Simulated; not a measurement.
# MoS2: response to strain, part 2 of 2

Aim: deform MoS2 (zz strain of +1 %) and compute stress, forces and field gradients with LAPW, PAW and all-electron datasets made for the crystal.

DFT LDA; a database cell (COD). «Crystal datasets» are all-electron PAW datasets made for this crystal. Earlier steps stand in the parts before.

## (5) Datasets made for this crystal

Input file input.yaml:

```yaml
crystal:
  lattice:
    - [3.1610016016, 0.0, 0.0]
    - [-1.5805008008, 2.7375076884, 0.0]
    - [0.0, 0.0, 12.41795]
  atoms:
    - { symbol: Mo, position: [0.3333333333, 0.6666666667, 0.25] }
    - { symbol: Mo, position: [0.6666666667, 0.3333333333, 0.75] }
    - { symbol: S, position: [0.3333333333, 0.6666666667, 0.6275] }
    - { symbol: S, position: [0.6666666667, 0.3333333333, 0.1275] }
    - { symbol: S, position: [0.3333333333, 0.6666666667, 0.8725] }
    - { symbol: S, position: [0.6666666667, 0.3333333333, 0.3725] }
kpoints:
  mp_grid: { grid: [10, 10, 3] }
scf:
  occupations: { method: fermi_dirac, width: 0.03 }
hamiltonian:
  xc: lda
  pseudopotentials: { kind: all_electron, datasets: crystal }
output:
  forces: true
  stress: true
  eigenvalues: true
  efg: { contact_densities: true }
```

The run is started by

```console
$ dft run input.yaml --threads 2 --pin off --max-ram 8192MiB --backend cpu --events-out ev --progress --plain --runs-dir out
```

Output:

```text
hamiltonian.pseudopotentials.datasets: crystal makes datasets for this crystal and solves the spheres of its atoms anew in each pass: cutoff 300.0 eV, the density's 1200.0 eV; for an error of 0.50 meV an atom under PBE, 3.0 meV for the cell; an energy difference from a run of another recipe may be off by several times the error for the cell, under r2SCAN by more, where some 0.1 meV an atom stays at smaller errors; S in spheres of 1.069 Å, 6 of its electrons in bands; Mo in spheres of 1.302 Å, 14 of its electrons in bands
band count auto-derived: 37 (N_el = 52.0; filled up to band 26; 32 by the electrons, moments and atoms)
Mo: output.efg is read without spin–orbit coupling, which moves field gradients at and beside such atoms by some per cent and up to a factor of two; PAW files take it under magnetization.noncollinear and magnetization.spin_orbit
Engine: dft
Pseudopotentials: kind: all_electron
Pseudopotential: Mo, paw, valence charge 14, recommended cutoff 300 eV (normal), Koelling and Harmon's equation, gaussian nucleus
Pseudopotential: S, paw, valence charge 6, recommended cutoff 300 eV (normal), Koelling and Harmon's equation, gaussian nucleus
Functional definition: SPW92
  exchange = slater_x
  correlation = pw_c
Crystal: 6 atoms, lattice volume = 107.456 Å³
Basis set: ecut = 300 eV, 1289 PW (Γ)
Bands: 37, of which v1, the nominal top of the filled ones, is band 26 counted from 1 (25 counted from 0)
Symmetry: 24 space group operations
Space group: P63/mmc (ITA 194), of the structure as read, at distance tolerance 4.8e-5 Å
k-points: 28 of 300
Non-local potential: Mo, projectors of the file, l = 0: 2, l = 1: 2, l = 2: 2
Non-local potential: S, projectors of the file, l = 0: 1, l = 1: 1, l = 2: 2
PAW form: soft (Blöchl's): semilocal exchange-correlation on the pseudo side does not see the compensation charge
PAW one-centre angular grid: Mo, 590 points (default); XC on its mesh's 1865 points in the sphere
PAW one-centre angular grid: S, 110 points (default); XC on its mesh's 1905 points in the sphere
Initial density: superposition of atomic densities (neutral atoms: chi_scale 0, normalization atom)
Initial wavefunctions: pseudopotential atomic-orbital guess
Functional: x = slater, c = lda
iter 1 solved again at ethr=2.64e-2 eV; its pass at ethr=1.00e-1 eV (dr2=1.37e1 eV) is discarded
SCF iter   1: F=—  HF=-263459.509215 eV  |F-HF|=—  |Δ(HF+E_count)|=         —  Δρ=9.38e-2  dr2=1.39e1  ethr=2.64e-2  ⟨swp⟩=2.4  Hψ=5423  notcnv=0
preconditioner: auto → Resta (q_TF=auto, 2.417 Å⁻¹)  ε∞=5.5  [insulator: Δε(μ)=0.892 eV  Ē_g=10.185 eV  σ=0.030 eV  W_gap=1.00  n_scr=26 (ndim 8)  ℏωp=21.5 eV  f_vac=0.005  D(μ)=0.00/eV (n_scr^D=0)  ε∞_Penn≈5.5]
iter 2 solved again at ethr=2.55e-3 eV; its pass at ethr=2.64e-2 eV (dr2=1.33e0 eV) is discarded
SCF iter   2: F=—  HF=-263456.751293 eV  |F-HF|=—  |Δ(HF+E_count)|=    2.76e0  Δρ=2.61e-2  dr2=1.34e0  ethr=2.55e-3  ⟨swp⟩=2.9  Hψ=4462  notcnv=0  defer=5
SCF iter   3: F=—  HF=-263456.472150 eV  |F-HF|=—  |Δ(HF+E_count)|=   2.79e-1  Δρ=1.40e-2  dr2=2.41e-1  ethr=2.55e-3  ⟨swp⟩=3.2  Hψ=2155  notcnv=0  defer=6
SCF iter   4: F=—  HF=-263456.419439 eV  |F-HF|=—  |Δ(HF+E_count)|=   5.27e-2  Δρ=4.70e-3  dr2=3.81e-2  ethr=4.64e-4  ⟨swp⟩=4.1  Hψ=3173  notcnv=0  defer=11
SCF iter   5: F=—  HF=-263456.418451 eV  |F-HF|=—  |Δ(HF+E_count)|=   9.87e-4  Δρ=1.59e-3  dr2=3.87e-3  ethr=7.34e-5  ⟨swp⟩=3.8  Hψ=2256  notcnv=0  defer=10
SCF iter   6: F=—  HF=-263456.418016 eV  |F-HF|=—  |Δ(HF+E_count)|=   4.36e-4  Δρ=3.00e-4  dr2=1.43e-4  ethr=7.44e-6  ⟨swp⟩=3.2  Hψ=2396  notcnv=0  defer=7
SCF iter   7: F=—  HF=-263456.418039 eV  |F-HF|=—  |Δ(HF+E_count)|=   2.38e-5  Δρ=8.58e-5  dr2=1.06e-5  ethr=2.75e-7  ⟨swp⟩=3.2  Hψ=2018  notcnv=0  defer=6
SCF iter   8: F=—  HF=-263456.418043 eV  |F-HF|=—  |Δ(HF+E_count)|=   3.81e-6  Δρ=2.66e-5  dr2=1.33e-6  ethr=2.03e-8  ⟨swp⟩=3.2  Hψ=1917  notcnv=0  defer=4
SCF iter   9: F=—  HF=-263456.418044 eV  |F-HF|=—  |Δ(HF+E_count)|=   7.15e-7  Δρ=7.28e-6  dr2=1.10e-7  ethr=2.55e-9  ⟨swp⟩=3.2  Hψ=1953  notcnv=0  defer=4
SCF iter  10: F=-263456.418044 eV  HF=-263456.418044 eV  |F-HF|=6.98e-10  |Δ(HF+E_count)|=   7.22e-9  Δρ=8.05e-7  dr2=6.52e-10  ethr=2.11e-10  ⟨swp⟩=2.8  Hψ=1819  notcnv=0  defer=3
SCF 1 converged in 10 iterations: F = -263456.418034 eV  dr2 = 6.52e-10
  Residual-converged pass: ⟨swp⟩=3.1  Hψ=2173  notcnv=0  max |occ|·‖R‖ = 6.6e-6 eV (tolerance 6.7e-6 eV)  dr2=6.57e-10  dr2_onsite=2.68e-10  max |Δocc| = 2.2e-12
SCF converged after 10 iterations
Free energy (F): -263456.418034 eV
Harris-Foulkes:  -263456.418034 eV  (|F-HF|=6.98e-10)
Internal energy: -263456.418034 eV  (E = F + TS)
E sigma→0 (E₀):  -263456.418034 eV
Past the cutoff: the bands carry plane waves up to 1.75 times it, of which those up to 1.5 times it add -0.000208 eV an atom, each by itself; the spheres take 0.000126 eV an atom off the energy for waves past 1.75 times it
By the cutoff:   a pressure is off by up to 0.005 GPa (1.2 times the spheres' own share and the shells' term, over an atom's volume, and 0.004 GPa: a bound that held against runs at twice the plane waves)
Past the cutoffs: a stress includes 0.0006 GPa for waves and charges beyond them, in addition to the slope of what the spheres take
In the spheres:  the bands' charges fall short by 4.7e-8 e at most (sound up to 1e-3)
Fermi energy:    12.442584 eV
--- Per-component energies (eV) ---
  The terms above E_closure are by the made datasets' own strengths, without shells solved beside the bands.
--- Forces (eV/Å), atoms counted from 1 ---
  atom   1  Mo     0.00000000     0.00000000     0.00000000
  atom   2  Mo    -0.00000000    -0.00000000     0.00000000
  atom   3  S      0.00000000     0.00000000    -0.44001757
  atom   4  S     -0.00000000    -0.00000000    -0.44001757
  atom   5  S     -0.00000000     0.00000000     0.44001757
  atom   6  S     -0.00000000    -0.00000000     0.44001757
  max |Σ_I F_I| component: 5.55e-17 eV/Å
--- Stress (GPa, compression-positive) ---
       -2.236816       0.000000       0.000000
       -0.000000      -2.236816       0.000000
        0.000000       0.000000       2.734465
  P = ⅓ Tr σ = -0.5797 GPa (-5.797 kbar)
--- PAW observables at the nuclei: V_zz in 10²¹ V/m², potentials from the cell's mean, atoms counted from 1 ---
  atom   1  Mo V_zz =    -8.906929   η = 0.0000   by run symmetry: allowed
            electrostatic potential = -6347.388245 V   contact ρ = 592755.016884 e/Å³
  atom   2  Mo V_zz =    -8.906929   η = 0.0000   by run symmetry: allowed
            electrostatic potential = -6347.388245 V   contact ρ = 592755.016884 e/Å³
  atom   3  S  V_zz =    -6.083434   η = 0.0000   by run symmetry: allowed
            electrostatic potential = -1633.550870 V   contact ρ = 19625.277017 e/Å³
  atom   4  S  V_zz =    -6.083434   η = 0.0000   by run symmetry: allowed
            electrostatic potential = -1633.550870 V   contact ρ = 19625.277017 e/Å³
  atom   5  S  V_zz =    -6.083434   η = 0.0000   by run symmetry: allowed
            electrostatic potential = -1633.550870 V   contact ρ = 19625.277017 e/Å³
  atom   6  S  V_zz =    -6.083434   η = 0.0000   by run symmetry: allowed
            electrostatic potential = -1633.550870 V   contact ρ = 19625.277017 e/Å³
--- Band table (eV; the first three rows and the last of 28) ---
  k-point 0: bands = ["-49.4219", "-49.4219", "-23.6538", "-23.6537", "-23.4193", "-23.4193", "-23.4193", "-23.4193", "-3.1176", "-2.9150", "-1.7131", "-1.3534", "4.9580", "5.8532", "8.3805", "8.3805", "8.3892", "8.3892", "8.5668", "9.5625", "9.5625", "9.5955", "9.5955", "10.7067", "10.8643", "12.0185", "14.0584", "14.0584", "14.0741", "14.0741", "14.3686", "14.3686", "14.5060"]
  k-point 1: bands = ["-49.4219", "-49.4219", "-23.6538", "-23.6538", "-23.4193", "-23.4193", "-23.4193", "-23.4193", "-3.0743", "-2.9744", "-1.6161", "-1.4378", "5.1436", "5.5786", "8.3826", "8.3826", "8.3869", "8.3869", "8.9917", "9.5707", "9.5707", "9.5873", "9.5873", "9.8748", "11.4894", "11.8922", "14.0601", "14.0601", "14.0675", "14.0675", "14.4053", "14.4053", "14.4736"]
  k-point 2: bands = ["-49.4178", "-49.4178", "-23.6457", "-23.6456", "-23.4603", "-23.4603", "-23.4286", "-23.4286", "-2.9622", "-2.7612", "-1.6483", "-1.3050", "5.1275", "6.0154", "8.0629", "8.0806", "8.1898", "8.5409", "8.5552", "9.0503", "9.3250", "9.3631", "9.8026", "10.8640", "10.9013", "11.7223", "13.8790", "13.9512", "14.0124", "14.1765", "14.2240", "14.3112", "14.3387"]
  k-point 27: bands = ["-49.3747", "-49.3747", "-23.7519", "-23.7519", "-23.6573", "-23.6573", "-23.5588", "-23.5588", "-0.8298", "-0.8113", "-0.7031", "-0.6845", "5.6267", "5.6872", "6.1880", "6.2597", "7.2458", "7.2852", "7.5516", "7.6330", "8.2338", "8.3921", "9.2112", "9.3656", "10.9927", "11.0583", "12.9881", "13.0118", "14.1520", "14.5393", "14.7951", "14.8388", "16.1091"]
```

Wall time 17 s (2 threads of Intel Xeon Platinum 8375C at 2.90GHz (Ice Lake), shared host); peak memory 0.77 GiB.

Read from it: pressure -0.58 GPa; gap on the k mesh 0.93 eV; largest force 0.440 eV/Å; Vzz Mo1 -8.91 (η = 0.00), S3 -6.08 (η = 0.00) (10²¹ V/m²).

## (6) Side by side

Stress (GPa, compression positive):

```csv
method,xx,yy,zz,yz,xz,xy
LAPW,-2.23,-2.23,2.74,0.00,0.00,0.00
PAW,-2.29,-2.29,2.68,0.00,0.00,0.00
crystal datasets,-2.24,-2.24,2.73,0.00,0.00,0.00
```

Forces (eV/Å):

```
atom  LAPW x  LAPW y  LAPW z  PAW x  PAW y   PAW z  crystal datasets x  crystal datasets y  crystal datasets z
 Mo1   0.000   0.000   0.000  0.000  0.000   0.000               0.000               0.000               0.000
 Mo2   0.000   0.000   0.000  0.000  0.000   0.000               0.000               0.000               0.000
  S3   0.000   0.000  -0.440  0.000  0.000  -0.435               0.000               0.000              -0.440
  S4   0.000   0.000  -0.440  0.000  0.000  -0.435               0.000               0.000              -0.440
  S5   0.000   0.000   0.440  0.000  0.000   0.435               0.000               0.000               0.440
  S6   0.000   0.000   0.440  0.000  0.000   0.435               0.000               0.000               0.440
```

| method | pressure (GPa) | gap on the k mesh (eV) | largest force (eV/Å) | Vzz Mo1 (10²¹ V/m²) | Vzz S3 (10²¹ V/m²) | SCF cycles, all passes |
| --- | --- | --- | --- | --- | --- | --- |
| LAPW | -0.58 | 0.93 | 0.440 | – | – | 10 |
| PAW | -0.63 | 0.92 | 0.435 | -8.80 | -6.08 | 7 |
| crystal datasets | -0.58 | 0.93 | 0.440 | -8.91 | -6.08 | 10 |

## (7) What came out

The summary covers parts 1 to 2.

| quantity | value |
| --- | --- |
| pressure | LAPW -0.58, PAW -0.63, crystal datasets -0.58 GPa |
| largest shear or deviatoric stress (LAPW) | 3.31 GPa |

In words: The largest part of the stress beyond the pressure is 3.31 GPa in size, in the zz component; the atoms are carried along and not relaxed. No run of the undeformed cell stands beside it, so the pressure holds what the given cell had before the change. PAW: stress within 0.06 GPa of LAPW, forces within 5 meV/Å. Crystal datasets: stress within 0.01 GPa of LAPW, forces within 1 meV/Å.
